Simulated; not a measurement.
# C3H6AlCl2N: one molecule under many settings, part 2 of 2

Gaussian basis; the settings change from run to run. Earlier steps stand in the parts before.

## Step 6: B97M-V/x2c-TZVPPall

This run has charge -1, multiplicity 2, atoms shaken by 0.03 Å.

Input file in.yaml:

```yaml
crystal:
  periodic: [false, false, false]
  atoms:
    - {symbol: C, position_ang: [1.239299, -0.099764, 2.679706]}
    - {symbol: C, position_ang: [0.614855, 0.135587, 1.404456]}
    - {symbol: N, position_ang: [0.196034, 0.327510, 0.396293]}
    - {symbol: Al, position_ang: [-0.497172, 0.791378, -1.452937]}
    - {symbol: C, position_ang: [-1.137440, -0.850283, -2.152946]}
    - {symbol: Cl, position_ang: [-2.050967, 2.185961, -0.756147]}
    - {symbol: Cl, position_ang: [1.184694, 1.711108, -2.286611]}
    - {symbol: H, position_ang: [1.172796, -1.215992, 2.902980]}
    - {symbol: H, position_ang: [2.283234, 0.218506, 2.705992]}
    - {symbol: H, position_ang: [0.705250, 0.431018, 3.464017]}
    - {symbol: H, position_ang: [-1.563565, -0.704742, -3.175665]}
    - {symbol: H, position_ang: [-1.903937, -1.316845, -1.523544]}
    - {symbol: H, position_ang: [-0.307636, -1.567600, -2.309467]}
basis:
  gaussian: {orbitals: x2c-TZVPPall}
total_charge: -1
magnetization: {spin_polarized: true, initial_magnetization: 1}
hamiltonian: {xc: {name: B97M-V}}
```

Run with:

```console
dft run in.yaml --threads 4 --pin off --events-out ev --progress --plain --max-ram 11315MiB
```

The log of the run:

```text
Functional definition: B97M-V
  name "B97M-V"
  cite "Mardirossian & Head-Gordon, J. Chem. Phys. 142, 074111 (2015) doi:10.1063/1.4907719"
  cite "Becke, J. Chem. Phys. 107, 8554 (1997) doi:10.1063/1.475007"
  cite "Vydrov & Van Voorhis, J. Chem. Phys. 133, 244103 (2010) doi:10.1063/1.3521275"
  # Of w^i u^j: cxij and so on, Table III.
  parameter cx00 = 1.000
  parameter cx01 = 1.308
  parameter cx02 = 1.901
  parameter cx10 = 0.416
  parameter cx11 = 3.070
  parameter css00 = 1.000
  parameter css02 = -1.855
  parameter css10 = -5.668
  parameter css32 = -20.497
  parameter css42 = -20.364
  parameter cos00 = 1.000
  parameter cos01 = 1.573
  parameter cos03 = -6.298
  parameter cos10 = 2.535
  parameter cos32 = -6.427
  parameter b = 6.0
  parameter c = 0.01
  gx(w, u) = cx00 + cx01*u + cx02*u^2 + (cx10 + cx11*u)*w
  gss(w, u) = css00 + css02*u^2 + css10*w + (css32*w^3 + css42*w^4)*u^2
  gos(w, u) = cos00 + cos01*u + cos03*u^3 + cos10*w + cos32*w^3*u^2
  exchange = spin_sum(e_x_unif_s*gx(b97_w, b97_u_x))
  correlation = spin_sum(e_c_pw_mod_same_spin*gss(b97_w, b97_u_same))
      + integral(e_c_pw_mod_opposite_spin*gos(b97_w_opposite, b97_u_opposite)) + vv10(b, c)
1910 factors; their error is unknown
mean field evaluation 1: about -36418.2740 eV, gradient 5.0e1 eV
mean field evaluation 2: about -36398.6051 eV, gradient 7.4e1 eV
mean field evaluation 4: about -36428.7481 eV, gradient 1.4e1 eV
mean field evaluation 8: about -36429.9718 eV, gradient 1.1e0 eV
mean field evaluation 16: about -36430.0133 eV, gradient 1.9e-1 eV
mean field evaluation 32: about -36429.9806 eV, gradient 5.6e-5 eV
mean field evaluation 64: about -36429.3007 eV, gradient 5.4e0 eV
mean field evaluation 96: about -36429.9490 eV, gradient 1.9e0 eV
mean field -36429.98059722 eV, -1338.7770938202 hartree, gradient 9.9e-6 eV, S^2 0.751952; 10 other end points of the search recorded, 0 dependent functions left out
reference -36429.98068139 eV, -1338.7770969132 hartree; 40, 39 occupied and 294, 295 virtual orbitals, 1910 factors
Total energy: -36429.98068139 eV, -1338.7770969132 hartree
Relativity: scalar
```

Wall time 99 s (4 threads of Arm Neoverse V2, shared host); peak memory 1.9 GiB.

⟨S²⟩ 0.752.

## Step 7: PBE/aug-cc-pVTZ

This run has atoms shaken by 0.15 Å, high accuracy.

Input file in.yaml:

```yaml
crystal:
  periodic: [false, false, false]
  atoms:
    - {symbol: C, position_ang: [1.721699, 0.001055, 2.616967]}
    - {symbol: C, position_ang: [0.677273, 0.133038, 1.471053]}
    - {symbol: N, position_ang: [-0.120694, 0.407832, 0.403725]}
    - {symbol: Al, position_ang: [-0.567142, 0.817454, -1.372284]}
    - {symbol: C, position_ang: [-1.271952, -0.991253, -2.312245]}
    - {symbol: Cl, position_ang: [-1.841479, 2.154768, -0.936755]}
    - {symbol: Cl, position_ang: [0.967081, 1.819146, -2.184542]}
    - {symbol: H, position_ang: [1.049068, -0.998480, 2.800247]}
    - {symbol: H, position_ang: [2.305606, 0.291974, 2.541505]}
    - {symbol: H, position_ang: [0.797107, 0.516018, 3.654389]}
    - {symbol: H, position_ang: [-1.768227, -0.567620, -3.019481]}
    - {symbol: H, position_ang: [-1.885421, -1.194976, -1.607868]}
    - {symbol: H, position_ang: [-0.217139, -1.350641, -2.203741]}
basis:
  gaussian: {orbitals: aug-cc-pVTZ}
hamiltonian: {xc: {name: PBE}}
accuracy: high
output: {forces: true}
```

Launched as before.

The log of the run:

```text
Functional definition: PBE
  name "PBE"
  cite "Perdew, Burke & Ernzerhof, Phys. Rev. Lett. 77, 3865 (1996) doi:10.1103/PhysRevLett.77.3865"
  parent pbe
  parameter kappa = 0.804
  parameter beta = 0.06672455060314922
  exchange = pbe_x(kappa = kappa, mu = beta*pi^2/3)
  correlation = pbe_c(beta = beta)
6991 factors; integrals over basis functions are off by at most 1.5e-8 eV
mean field evaluation 1: about -36282.7075 eV, gradient 1.2e2 eV
mean field evaluation 2: about -36121.7124 eV, gradient 2.3e2 eV
mean field evaluation 4: about -36301.1515 eV, gradient 7.3e1 eV
mean field evaluation 8: about -36312.8883 eV, gradient 4.0e0 eV
mean field evaluation 16: about -36312.9432 eV, gradient 6.9e-3 eV
mean field evaluation 32: about -36289.6729 eV, gradient 5.3e1 eV
mean field -36312.94322420 eV, -1334.4760496922 hartree, gradient 9.8e-8 eV, S^2 0.000000; 2 other end points of the search recorded, 0 dependent functions left out
the calculation of the forces begins
reference -36312.94323188 eV, -1334.4760499745 hartree; 39, 39 occupied and 433, 433 virtual orbitals, 6991 factors
Total energy: -36312.94323188 eV, -1334.4760499745 hartree
Atom 0 at     1.721699     0.001055     2.616967 Å, force   -65.225062   -27.749737     7.791714 eV/Å
Atom 1 at     0.677273     0.133038     1.471053 Å, force    -4.206473     3.835381    -8.302460 eV/Å
Atom 2 at    -0.120694     0.407832     0.403725 Å, force     7.603219    -3.206926    10.705737 eV/Å
Atom 3 at    -0.567142     0.817454    -1.372284 Å, force     0.564933    -5.259186    -2.072502 eV/Å
Atom 4 at    -1.271952    -0.991253    -2.312245 Å, force     8.149599     1.112521     2.077871 eV/Å
Atom 5 at    -1.841479     2.154768    -0.936755 Å, force    -4.766766     4.398462     1.424349 eV/Å
Atom 6 at     0.967081     1.819146    -2.184542 Å, force     2.702377     1.008927    -1.200987 eV/Å
Atom 7 at     1.049068    -0.998480     2.800247 Å, force     3.670634     0.730872     0.471127 eV/Å
Atom 8 at     2.305606     0.291974     2.541505 Å, force    55.914576    26.408592    -6.698052 eV/Å
Atom 9 at     0.797107     0.516018     3.654389 Å, force     3.073523    -0.626160    -2.625160 eV/Å
Atom 10 at    -1.768227    -0.567620    -3.019481 Å, force    -2.274006     2.224447    -5.625301 eV/Å
Atom 11 at    -1.885421    -1.194976    -1.607868 Å, force    -4.069302    -2.360636     5.159492 eV/Å
Atom 12 at    -0.217139    -1.350641    -2.203741 Å, force    -1.137252    -0.516557    -1.105829 eV/Å
Dipole moment:     0.695213    -0.564962     1.711581 e Å
```

It took 75 s on 4 threads of Arm Neoverse V2, shared host; peak memory 8.3 GiB.

Largest force 71.310 eV/Å, dipole 9.28 D.

## Step 8: r2SCAN/x2c-TZVPPall

Set apart from the defaults: density fitting with def2-universal-jkfit, rVV10 dispersion, high accuracy.

Input file in.yaml:

```yaml
crystal:
  periodic: [false, false, false]
  atoms:
    - {symbol: C, position_ang: [1.238420, -0.124107, 2.712376]}
    - {symbol: C, position_ang: [0.673083, 0.120532, 1.410834]}
    - {symbol: N, position_ang: [0.226535, 0.323874, 0.379437]}
    - {symbol: Al, position_ang: [-0.529098, 0.806861, -1.412852]}
    - {symbol: C, position_ang: [-1.137422, -0.874759, -2.169581]}
    - {symbol: Cl, position_ang: [-2.007164, 2.202572, -0.772740]}
    - {symbol: Cl, position_ang: [1.205807, 1.709429, -2.260149]}
    - {symbol: H, position_ang: [1.197992, -1.191063, 2.936848]}
    - {symbol: H, position_ang: [2.277007, 0.210653, 2.725320]}
    - {symbol: H, position_ang: [0.670621, 0.426968, 3.463913]}
    - {symbol: H, position_ang: [-1.568275, -0.716572, -3.162608]}
    - {symbol: H, position_ang: [-1.911082, -1.340661, -1.552115]}
    - {symbol: H, position_ang: [-0.316025, -1.588327, -2.283783]}
basis:
  gaussian: {orbitals: x2c-TZVPPall, fitting: {mean_field: def2-universal-jkfit}}
hamiltonian: {xc: {name: r2SCAN}, dispersion: rvv10}
accuracy: high
output: {forces: true}
```

Same command.

The log of the run:

```text
Functional definition: r2SCAN+rVV10
  name "r2SCAN+rVV10"
  cite "Furness, Kaplan, Ning, Perdew & Sun, J. Phys. Chem. Lett. 11, 8208 (2020) doi:10.1021/acs.jpclett.0c02405"
  cite "Furness, Kaplan, Ning, Perdew & Sun, J. Phys. Chem. Lett. 11, 9248 (2020) doi:10.1021/acs.jpclett.0c03077"
  cite "Vydrov & Van Voorhis, J. Chem. Phys. 133, 244103 (2010) doi:10.1063/1.3521275"
  cite "Sabatini, Gorni & de Gironcoli, Phys. Rev. B 87, 041108(R) (2013) doi:10.1103/PhysRevB.87.041108"
  cite "Ning et al., Phys. Rev. B 106, 075422 (2022) doi:10.1103/PhysRevB.106.075422"
  parent "r2scan"
  parameter k0 = 0.174
  parameter k1 = 0.065
  parameter a1 = 4.9479
  exchange = r2scan_x(k0 = k0, k1 = k1, a1 = a1)
  correlation = r2scan_c + rvv10(11.95, 0.0093)
794 factors; integrals over basis functions are off by at most 1.4e0 eV
mean field evaluation 1: about -36416.9979 eV, gradient 8.2e1 eV
mean field evaluation 2: about -36402.2105 eV, gradient 1.1e2 eV
mean field evaluation 4: about -36431.2972 eV, gradient 9.6e0 eV
mean field evaluation 8: about -36431.5144 eV, gradient 3.1e-1 eV
mean field evaluation 16: about -36431.5146 eV, gradient 5.5e-5 eV
mean field -36431.51461616 eV, -1338.8334679765 hartree, gradient 4.3e-8 eV, S^2 0.000000; 0 other end points of the search recorded, 0 dependent functions left out
the calculation of the forces begins
reference -36431.51461733 eV, -1338.8334680192 hartree; 39, 39 occupied and 295, 295 virtual orbitals, 794 factors
Total energy: -36431.51461733 eV, -1338.8334680192 hartree
Relativity: scalar
Atom 0 at     1.238420    -0.124107     2.712376 Å, force    -0.017701     0.009495    -0.041526 eV/Å
Atom 1 at     0.673083     0.120532     1.410834 Å, force     0.254822    -0.118167     0.589744 eV/Å
Atom 2 at     0.226535     0.323874     0.379437 Å, force    -0.259486     0.116303    -0.598918 eV/Å
Atom 3 at    -0.529098     0.806861    -1.412852 Å, force     0.018836    -0.027892     0.050309 eV/Å
Atom 4 at    -1.137422    -0.874759    -2.169581 Å, force     0.020705     0.058380     0.025035 eV/Å
Atom 5 at    -2.007164     2.202572    -0.772740 Å, force    -0.012445     0.003532    -0.001552 eV/Å
Atom 6 at     1.205807     1.709429    -2.260149 Å, force     0.007475     0.000376    -0.010652 eV/Å
Atom 7 at     1.197992    -1.191063     2.936848 Å, force     0.004663     0.020164     0.004350 eV/Å
Atom 8 at     2.277007     0.210653     2.725320 Å, force    -0.016906    -0.008847     0.008907 eV/Å
Atom 9 at     0.670621     0.426968     3.463913 Å, force     0.015316    -0.013129    -0.006078 eV/Å
Atom 10 at    -1.568275    -0.716572    -3.162608 Å, force    -0.000014    -0.023631     0.008387 eV/Å
Atom 11 at    -1.911082    -1.340661    -1.552115 Å, force     0.006920    -0.010608    -0.020522 eV/Å
Atom 12 at    -0.316025    -1.588327    -2.283783 Å, force    -0.022185    -0.005977    -0.007484 eV/Å
Dipole moment:     0.637351    -0.814352     1.646173 e Å
```

Run time: 39 s. Hardware: 4 threads of Arm Neoverse V2, shared host; peak memory 0.8 GiB.

Largest force 0.663 eV/Å, dipole 9.34 D.

## Step 9: All runs side by side

```csv
level,charge,multiplicity,geometry,functions,energy (eV),time
BLYP/6-31G,-1,2,relaxed,87,-36338.085,5.5 s
PBE/6-31G,0,1,relaxed,87,-36321.403,1.2 s
SPW92/cc-pVTZ,0,1,relaxed,306,-36196.882,1.6 s
SPW92/def2-mTZVP,0,1,relaxed,160,-36195.670,4.8 s
B97M-V/x2c-TZVPPall,-1,2,shaken,334,-36429.981,99 s
PBE/aug-cc-pVTZ,0,1,shaken,472,-36312.943,75 s
r2SCAN/x2c-TZVPPall,0,1,relaxed,334,-36431.515,39 s
```

## Step 10: Outcome

The summary covers parts 1 to 2.

| quantity | value |
| --- | --- |
| runs | 7 |
| quickest | PBE/6-31G, 1.2 s |
| slowest | B97M-V/x2c-TZVPPall, 99 s |
| spread of total energies, same state and geometry | 235.8 eV |
| dipole, same state and geometry | 9.22 to 9.75 D |

In words: Run time spans a factor of 79, from PBE/6-31G to B97M-V/x2c-TZVPPall. The jobs differ in tasks and options as well as level. Total energies at one charge and spin differ by 236 eV between levels, so only differences within one level mean anything. Some of these runs are scalar-relativistic and others not, which shifts the totals of all-electron atoms past neon by several eV an atom and more; core potentials, where a basis has them, take the core out of the total altogether. At the PBE0-D4/def2-TZVP geometry and in the same state, the sound runs without point charges leave forces up to 3.77 eV/Å (PBE/6-31G), against 71.3 eV/Å where the atoms were moved. At that geometry and state the dipole changes by 6 % between the lowest and highest value.
